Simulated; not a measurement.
# TlI: stress in a strained cell

TlI is deformed so: equal xx and yy strain of +2 %. What stress and forces result, by LAPW, PAW and all-electron datasets made for the crystal?

Computed with an electronic-structure code (DFT LDA, scalar-relativistic, unless a step's input says otherwise).

## (1) The system as given

Symmetry: Pm-3m, No. 221, cubic system. The conventional cell has a = 4.198 Å, b = 4.198 Å, c = 4.198 Å, α = 90.00°, β = 90.00°, γ = 90.00°. Tl (site symmetry m-3m) has 8 I at 3.64 Å as nearest neighbours. I (site symmetry m-3m) is surrounded by 8 Tl at 3.64 Å.

Coordinates:

```
Tl I
1.0
     4.19800    0.00000    0.00000
     0.00000    4.19800    0.00000
     0.00000    0.00000    4.19800
Tl I
1 1
Direct
  0.00000 0.00000 0.00000
  0.50000 0.50000 0.50000
```

Atoms are numbered in the order of the input: Tl1, I2.

## (2) After the deformation

Space group Pm-3m before, P4/mmm after.

## (3) LAPW, all electrons

input.yaml reads:

```yaml
crystal:
  lattice:
    - [4.28196, 0.0, 0.0]
    - [0.0, 4.28196, 0.0]
    - [0.0, 0.0, 4.198]
  atoms:
    - { symbol: Tl, position: [0.0, 0.0, 0.0] }
    - { symbol: I, position: [0.5, 0.5, 0.5] }
kpoints:
  mp_grid: { grid: [6, 6, 6] }
  band_path:
    path:
      - [0.0, 0.0, 0.0]
      - [0.0, 0.5, 0.0]
      - [0.5, 0.5, 0.0]
      - [0.0, 0.0, 0.0]
      - [0.0, 0.0, 0.5]
      - [0.0, 0.5, 0.5]
      - [0.5, 0.5, 0.5]
      - [0.0, 0.0, 0.5]
      - [0.0, 0.5, 0.0]
    npoints: 5
scf:
  occupations: { method: fermi_dirac, width: 0.03 }
hamiltonian:
  xc: lda
  pseudopotentials: { kind: all_electron, lapw: { basis_error: 0.0005 } }
output:
  forces: true
  stress: true
  eigenvalues: true
```

Launch:

```sh
$ dft run input.yaml --threads 1 --pin off --max-ram 3072MiB --backend cpu --events-out ev --progress --plain --runs-dir out
```

The log of the run, cut to the lines that bear on the results:

```text
LAPW: plane waves up to 5.935 Å⁻¹, error target 5.0e-4 eV per atom; small_component_spin mean_spin; I in spheres of 1.766 Å, 25 of its electrons in bands, Dirac shells []; Tl in spheres of 1.918 Å, 35 of its electrons in bands, Dirac shells []
[...]
Pseudopotentials: kind: all_electron
Pseudopotential: Tl, LAPW, valence charge 35, Koelling and Harmon's equation, gaussian nucleus
Pseudopotential: I, LAPW, valence charge 25, Koelling and Harmon's equation, gaussian nucleus
Functional definition: SPW92
[...]
Crystal: 2 atoms, lattice volume = 76.971 Å³
Basis set: ecut = 134.2229243066792 eV, 255 PW (Γ), exchange–correlation at level 2
Bands: 36, of which v1, the nominal top of the filled ones, is band 30 counted from 1 (29 counted from 0)
Symmetry: 16 space group operations
Space group: P4/mmm (ITA 123), of the structure as read, at distance tolerance 4.3e-5 Å
k-points: 40 of 216
[...]
SCF iter   1: F=—  HF=-743965.023214 eV  |F-HF|=—  |Δ(HF+E_count)|=         —  Δρ=1.09e-2  dr2=3.20e-1  ethr=5.34e-4  ⟨swp⟩=2.7  Hψ=8791  notcnv=0
[...]
SCF iter   9: F=-743964.860140 eV  HF=-743964.860140 eV  |F-HF|=1.98e-9  |Δ(HF+E_count)|=   1.79e-8  Δρ=2.28e-6  dr2=6.01e-9  ethr=1.63e-10  ⟨swp⟩=2.0  Hψ=4280  notcnv=0
[...]
NSCF: frozen V_eff on 41 k-points
SCF converged after 9 iterations
Free energy (F): -743964.860140 eV
[...]
E sigma→0 (E₀):  -743964.860140 eV
Fermi energy:    8.971192 eV
[...]
--- Forces (eV/Å), atoms counted from 1 ---
  atom   1  Tl    -0.00000000     0.00000000     0.00000000
  atom   2  I     -0.00000000     0.00000000     0.00000000
[...]
--- Stress (GPa, compression-positive) ---
       -2.857847       0.000000       0.000000
        0.000000      -2.857847       0.000000
        0.000000       0.000000      -2.405079
  P = ⅓ Tr σ = -2.7069 GPa (-27.069 kbar)
--- Band table (eV; the first three rows and the last of 40) ---
[...]
```

Run time: 13 s. Hardware: 1 thread of Intel Xeon Platinum 8488C (Sapphire Rapids), shared host; peak memory 0.36 GiB.

This run gives: pressure -2.71 GPa; gap 1.53 eV.

## (4) PAW on the default files

input.yaml reads:

```yaml
crystal:
  lattice:
    - [4.28196, 0.0, 0.0]
    - [0.0, 4.28196, 0.0]
    - [0.0, 0.0, 4.198]
  atoms:
    - { symbol: Tl, position: [0.0, 0.0, 0.0] }
    - { symbol: I, position: [0.5, 0.5, 0.5] }
kpoints:
  mp_grid: { grid: [6, 6, 6] }
scf:
  occupations: { method: fermi_dirac, width: 0.03 }
hamiltonian:
  xc: lda
  pseudopotentials: { kind: paw }
output:
  forces: true
  stress: true
  eigenvalues: true
  efg: { contact_densities: true }
```

Launch:

```sh
$ dft run input.yaml --threads 1 --pin off --max-ram 3072MiB --backend cpu --events-out ev --progress --plain --runs-dir out
```

The log of the run, cut to the lines that bear on the results:

```text
I, Tl: output.efg is read without spin–orbit coupling, which moves field gradients at and beside such atoms by some per cent and up to a factor of two; PAW files take it under magnetization.noncollinear and magnetization.spin_orbit
[...]
Pseudopotentials: kind: paw
Pseudopotential: Tl, paw, valence charge 13, recommended cutoff 420 eV (normal)
Pseudopotential: I, paw, valence charge 17, recommended cutoff 420 eV (normal)
[... 1 set-up line as earlier in the session ...]
[...]
Crystal: 2 atoms, lattice volume = 76.971 Å³
Basis set: ecut = 420 eV, 1519 PW (Γ)
Bands: 19, of which v1, the nominal top of the filled ones, is band 15 counted from 1 (14 counted from 0)
[... 2 set-up lines as earlier in the session ...]
k-points: 40 of 216
[...]
  atom   1  Tl     0.00000000    -0.00000000     0.00000000
  atom   2  I      0.00000000     0.00000000     0.00000000
[...]
--- Stress (GPa, compression-positive) ---
       -2.863290       0.000000       0.000000
        0.000000      -2.863290       0.000000
        0.000000       0.000000      -2.409970
  P = ⅓ Tr σ = -2.7122 GPa (-27.122 kbar)
--- PAW observables at the nuclei: V_zz in 10²¹ V/m², potentials from the cell's mean, atoms counted from 1 ---
  atom   1  Tl V_zz =    +0.367820   η = 0.0000   by run symmetry: allowed
            electrostatic potential = -17129.656358 V   contact ρ = 15225560.031796 e/Å³
  atom   2  I  V_zz =    -1.970875   η = 0.0000   by run symmetry: allowed
            electrostatic potential = -8888.858991 V   contact ρ = 1597661.650542 e/Å³
--- Band table (eV; the first three rows and the last of 40) ---
  k-point 0: bands = ["-38.1579", "-38.1574", "-38.1534", "-38.1534", "-38.1516", "-6.2802", "-4.8305", "-4.8169", "-4.7281", "-4.7281", "-4.7274", "0.7801", "4.4475", "4.4475", "4.6167", "11.1027", "11.2302", "11.5265", "11.5265"]
[...]
```

Run time: 4 s. Hardware: 1 thread of Intel Xeon Platinum 8488C (Sapphire Rapids), shared host; peak memory 0.46 GiB.

Result: pressure -2.71 GPa; gap on the k mesh 1.53 eV; Vzz Tl1 0.37 (η = 0.00), I2 -1.97 (η = 0.00) (10²¹ V/m²).

## (5) All-electron PAW on datasets made for the crystal

input.yaml: that of step 4 with these lines changed.

```diff
@@ -14,3 +14,3 @@
   xc: lda
-  pseudopotentials: { kind: paw }
+  pseudopotentials: { kind: all_electron, datasets: crystal }
 output:
```

Launch:

```sh
$ dft run input.yaml --threads 1 --pin off --max-ram 3072MiB --backend cpu --events-out ev --progress --plain --runs-dir out
```

The log of the run, cut to the lines that bear on the results:

```text
[...]
I, Tl: output.efg is read without spin–orbit coupling, which moves field gradients at and beside such atoms by some per cent and up to a factor of two; PAW files take it under magnetization.noncollinear and magnetization.spin_orbit
[...]
[... 1 set-up line as earlier in the session ...]
Pseudopotential: Tl, paw, valence charge 13, recommended cutoff 240 eV (normal), Koelling and Harmon's equation, gaussian nucleus
Pseudopotential: I, paw, valence charge 17, recommended cutoff 240 eV (normal), Koelling and Harmon's equation, gaussian nucleus
[... 1 set-up line as earlier in the session ...]
[...]
Crystal: 2 atoms, lattice volume = 76.971 Å³
Basis set: ecut = 240 eV, 651 PW (Γ)
Bands: 14, of which v1, the nominal top of the filled ones, is band 10 counted from 1 (9 counted from 0)
[... 2 set-up lines as earlier in the session ...]
[...]
  atom   1  Tl    -0.00000000    -0.00000000     0.00000000
  atom   2  I      0.00000000     0.00000000     0.00000000
[...]
--- Stress (GPa, compression-positive) ---
       -2.858730       0.000000       0.000000
        0.000000      -2.858730       0.000000
        0.000000       0.000000      -2.406039
  P = ⅓ Tr σ = -2.7078 GPa (-27.078 kbar)
  It holds what live shells' own plane waves past their cutoff add
--- PAW observables at the nuclei: V_zz in 10²¹ V/m², potentials from the cell's mean, atoms counted from 1 ---
  atom   1  Tl V_zz =    +0.397659   η = 0.0000   by run symmetry: allowed
            electrostatic potential = -17123.059350 V   contact ρ = 15215056.814998 e/Å³
  atom   2  I  V_zz =    -1.995799   η = 0.0000   by run symmetry: allowed
            electrostatic potential = -8884.554898 V   contact ρ = 1597431.802896 e/Å³
--- Band table (eV; the first three rows and the last of 40) ---
  k-point 0: bands = ["-3.5031", "-2.0537", "-2.0406", "-1.9516", "-1.9516", "-1.9513", "3.5625", "7.2279", "7.2279", "7.3970", "13.8821", "14.0097"]
[...]
```

It took 6.1 s on 1 thread of Intel Xeon Platinum 8488C (Sapphire Rapids), shared host; peak memory 0.53 GiB.

Read from it: pressure -2.71 GPa; gap on the k mesh 1.53 eV; Vzz Tl1 0.40 (η = 0.00), I2 -2.00 (η = 0.00) (10²¹ V/m²).

## (6) Side by side

Stress (GPa, compression positive):

```
          method     xx     yy     zz    yz    xz    xy
            LAPW  -2.86  -2.86  -2.41  0.00  0.00  0.00
             PAW  -2.86  -2.86  -2.41  0.00  0.00  0.00
crystal datasets  -2.86  -2.86  -2.41  0.00  0.00  0.00
```

| method | pressure (GPa) | gap on the k mesh (eV) | Vzz Tl1 (10²¹ V/m²) | Vzz I2 (10²¹ V/m²) | SCF cycles, all passes |
| --- | --- | --- | --- | --- | --- |
| LAPW | -2.71 | 1.53 | – | – | 9 |
| PAW | -2.71 | 1.53 | 0.37 | -1.97 | 6 |
| crystal datasets | -2.71 | 1.53 | 0.40 | -2.00 | 8 |

## (7) Outcome

```
                                 quantity                                              value
                                 pressure  LAPW -2.71, PAW -2.71, crystal datasets -2.71 GPa
largest shear or deviatoric stress (LAPW)                                           0.30 GPa
```

The largest part of the stress beyond the pressure is 0.30 GPa in size, in the zz component; the atoms are carried along and not relaxed. No run of the undeformed cell stands beside it, so the pressure holds what the given cell had before the change. PAW: stress within 0.01 GPa of LAPW. Crystal datasets: stress within 0.01 GPa of LAPW. Spin-orbit coupling is left out, though the cell holds Tl; in elements this heavy it can shift bands and gaps by tenths of an eV.

These are semilocal Kohn-Sham gaps, which aren't the measured quantity. Such gaps usually fall short of the measured ones; spin-orbit coupling, left out here, narrows gaps with I, Tl, so the two errors partly cancel.
